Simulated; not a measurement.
# Cu: a two-dimensional strain map, part 2 of 2

The task, for Cu: map the energy over biaxial and axial strain.

DFT r2SCAN, scalar-relativistic, plane waves, PAW. Earlier steps stand in the parts before.

## (15) At p = -0.040, q = 0.000

Input file input.yaml:

```yaml
crystal:
  lattice:
    - [0.0, 1.7352, 1.8075]
    - [1.7352, 0.0, 1.8075]
    - [1.7352, 1.7352, 0.0]
  atoms:
    - { symbol: Cu, position: [0.0, 0.0, 0.0] }
basis:
  ecutwfc: 500
kpoints:
  mp_grid: { grid: [22, 22, 22] }
hamiltonian:
  xc: r2scan
scf:
  occupations: { method: gaussian, width: 0.15 }
output:
  forces: true
  stress: true
  eigenvalues: true
  write_density: true
  write_potential: true
  elf: true
  volumetric_format: npy
```

The run is started by

```
$ dft run input.yaml --threads 1 --pin off --max-ram 2560MiB --backend cpu --events-out ev --progress --plain --runs-dir out
```

Standard output (excerpt; [...] marks lines left out):

```text
[...]
SCF converged after 7 iterations
Free energy (F): -6631.222360 eV
[...]
E sigma→0 (E₀):  -6631.221103 eV
Entropy (-TS):   -0.002514 eV (-2.514 meV/atom)
Fermi energy:    18.404138 eV
[...]
--- Forces (eV/Å), atoms counted from 1 ---
  atom   1  Cu    -0.00000000     0.00000000     0.00000000
[...]
--- Stress (GPa, compression-positive) ---
       10.353371       0.000000       0.000000
        0.000000      10.353371      -0.000000
        0.000000       0.000000       7.124382
  P = ⅓ Tr σ = 9.2770 GPa (92.770 kbar)
--- Band table (eV; the first three rows and the last of 834) ---
  k-point 0: bands = ["-98.2687", "-54.0079", "-54.0062", "-54.0062", "7.9893", "14.8530", "15.0858", "15.0858", "15.8195", "16.0497", "42.4831", "45.7793", "46.0370", "46.0370"]
[...]
```

Run time: 37 s. Hardware: 1 thread of Intel Xeon at 2.50GHz (Skylake/Cascade Lake), shared host; peak memory 0.47 GiB.

Axes a, b and c in the maps are those of this run's conventional cell (a, b, c = 2.454, 2.454, 3.615 Å).

Density in a lattice plane of the grid's cell (edges 2.45 and 3.62 Å, at 0.000 of the third edge), which holds Cu.

Values in e/Å³, 12 rows by 8 columns:
```
31.53 14.81  2.25  0.52  0.29  0.52  2.25 14.81
 3.93  2.38  0.73  0.33  0.26  0.33  0.73  2.38
 0.69  0.52  0.33  0.26  0.25  0.26  0.33  0.52
 0.24  0.24  0.24  0.25  0.26  0.25  0.24  0.24
 0.18  0.20  0.23  0.27  0.30  0.27  0.23  0.20
 0.17  0.19  0.23  0.28  0.31  0.28  0.23  0.19
 0.18  0.20  0.23  0.27  0.30  0.27  0.23  0.20
 0.24  0.24  0.24  0.25  0.26  0.25  0.24  0.24
 0.69  0.52  0.33  0.26  0.25  0.26  0.33  0.52
 3.93  2.38  0.73  0.33  0.26  0.33  0.73  2.38
31.53 14.81  2.25  0.52  0.29  0.52  2.25 14.81
70.19 31.15  3.67  0.67  0.31  0.67  3.67 31.15
```
Columns run along the first of these edges and rows up along the second, over one cell in 8 and 12 even steps from the bottom left corner. Atoms in the plane (fractional): Cu at (0.00, 0.00).

ELF in the same plane.

Values, 12 rows by 8 columns:
```
0.69 0.47 0.21 0.18 0.24 0.18 0.21 0.47
0.26 0.22 0.17 0.21 0.29 0.21 0.17 0.22
0.17 0.17 0.20 0.28 0.33 0.28 0.20 0.17
0.20 0.23 0.27 0.29 0.29 0.29 0.27 0.23
0.26 0.26 0.26 0.25 0.24 0.25 0.26 0.26
0.27 0.26 0.25 0.22 0.21 0.22 0.25 0.26
0.26 0.26 0.26 0.25 0.24 0.25 0.26 0.26
0.20 0.23 0.27 0.29 0.29 0.29 0.27 0.23
0.17 0.17 0.20 0.28 0.33 0.28 0.20 0.17
0.26 0.22 0.17 0.21 0.29 0.21 0.17 0.22
0.69 0.47 0.21 0.18 0.24 0.18 0.21 0.47
0.93 0.67 0.25 0.18 0.21 0.18 0.25 0.67
```
Columns run along the first of these edges and rows up along the second, over one cell in 8 and 12 even steps from the bottom left corner. Atoms in the plane (fractional): Cu at (0.00, 0.00).

Both are smooth fields of the valence electrons: close to the nuclei they are not physical.

## (16) At p = -0.040, q = 0.080

Input file input.yaml:

```yaml
crystal:
  lattice:
    - [0.0, 1.7352, 1.9521]
    - [1.7352, 0.0, 1.9521]
    - [1.7352, 1.7352, 0.0]
  atoms:
    - { symbol: Cu, position: [0.0, 0.0, 0.0] }
basis:
  ecutwfc: 500
kpoints:
  mp_grid: { grid: [22, 22, 22] }
hamiltonian:
  xc: r2scan
scf:
  occupations: { method: gaussian, width: 0.15 }
output:
  forces: true
  stress: true
  eigenvalues: true
```

The run is started by

```
$ dft run input.yaml --threads 1 --pin off --max-ram 2560MiB --backend cpu --events-out ev --progress --plain --runs-dir out
```

Standard output (excerpt; [...] marks lines left out):

```text
Warning: RAYON_NUM_THREADS=1 ignored (pool sized by the plan → 1); use --threads N
[...]
Pseudopotentials: kind: paw
Pseudopotential: Cu, paw, valence charge 19, recommended cutoff 500 eV (meta_gga), Cu.paw
Functional definition: r2SCAN
[...]
Crystal: 1 atoms, lattice volume = 11.755 Å³
Basis set: ecut = 500 eV, 299 PW (Γ), exchange–correlation on 80×80×72 points (64 copies of the dense FFT grid, shifted against one another)
Bands: 14, of which v1, the nominal top of the filled ones, is band 10 counted from 1 (9 counted from 0)
Symmetry: 16 space group operations
Space group: I4/mmm (ITA 139), of the structure as read, at distance tolerance 2.3e-5 Å
k-points: 834 of 10648
[...]
SCF iter   1: F=—  HF=-6631.230124 eV  |F-HF|=—  |Δ(HF+E_count)|=         —  Δρ=4.02e-2  dr2=1.04e-1  dr2_τ=8.25e-4  ethr=1.77e-3  ⟨swp⟩=4.9  Hψ=57626  notcnv=0
[...]
SCF iter   6: F=-6631.211266 eV  HF=-6631.211266 eV  |F-HF|=5.84e-8  |Δ(HF+E_count)|=   3.13e-6  Δρ=2.86e-5  dr2=5.67e-8  dr2_τ=7.19e-10  ethr=5.26e-10  ⟨swp⟩=7.2  Hψ=57430  notcnv=0
[...]
SCF converged after 6 iterations
Free energy (F): -6631.211266 eV
[...]
E sigma→0 (E₀):  -6631.209784 eV
Entropy (-TS):   -0.002965 eV (-2.965 meV/atom)
Fermi energy:    16.682199 eV
[...]
--- Forces (eV/Å), atoms counted from 1 ---
  atom   1  Cu     0.00000000     0.00000000    -0.00000000
[...]
--- Stress (GPa, compression-positive) ---
       -0.399267       0.000000       0.000000
        0.000000      -0.399267      -0.000000
        0.000000       0.000000      -9.751301
  P = ⅓ Tr σ = -3.5166 GPa (-35.166 kbar)
--- Band table (eV; the first three rows and the last of 834) ---
  k-point 0: bands = ["-99.7938", "-55.5537", "-55.5522", "-55.5522", "6.8994", "13.1311", "13.7666", "13.7666", "14.0163", "14.6303", "40.3683", "42.7923", "43.2295", "43.2295"]
[...]
```

Run time: 30 s. Hardware: 1 thread of Intel Xeon at 2.50GHz (Skylake/Cascade Lake), shared host; peak memory 0.49 GiB.

## (17) All points together

Energy above the undisturbed cell in meV/atom; points alike by symmetry are filled in, and a dash was not computed:

```
 p \ q  -0.080  -0.040  0.000  0.040  0.080
-0.080   341.0   213.3  131.7   87.1   73.9
-0.040   115.6       –   12.3      –   23.4
 0.000    19.3       –    0.0      –   64.5
 0.040       –       –      –      –      –
 0.080    68.1       –  165.9      –  301.8
```

Pressure in GPa:

```csv
p \ q,-0.080,-0.040,0.000,0.040,0.080
-0.080,61.4,44.6,31.3,20.8,12.7
-0.040,30.4,–,9.3,–,-3.5
0.000,9.7,–,-4.8,–,-13.3
0.040,–,–,–,–,–
0.080,-12.5,–,-18.7,–,-21.9
```

## (18) Outcome

What follows sums up all 2 parts.

| quantity | value |
| --- | --- |
| highest point | 341.0 meV/atom at (p, q) = (-0.080, -0.080) |
| lowest point away from the origin | 12.3 meV/atom at (-0.040, 0.000) |

No computed point lies below the origin. At |p| = |q| = 0.080, points where p and q have the same sign cost 321.4 meV/atom on average, those of opposite sign 71.0: stretching in the plane is cheaper with a contraction along z.
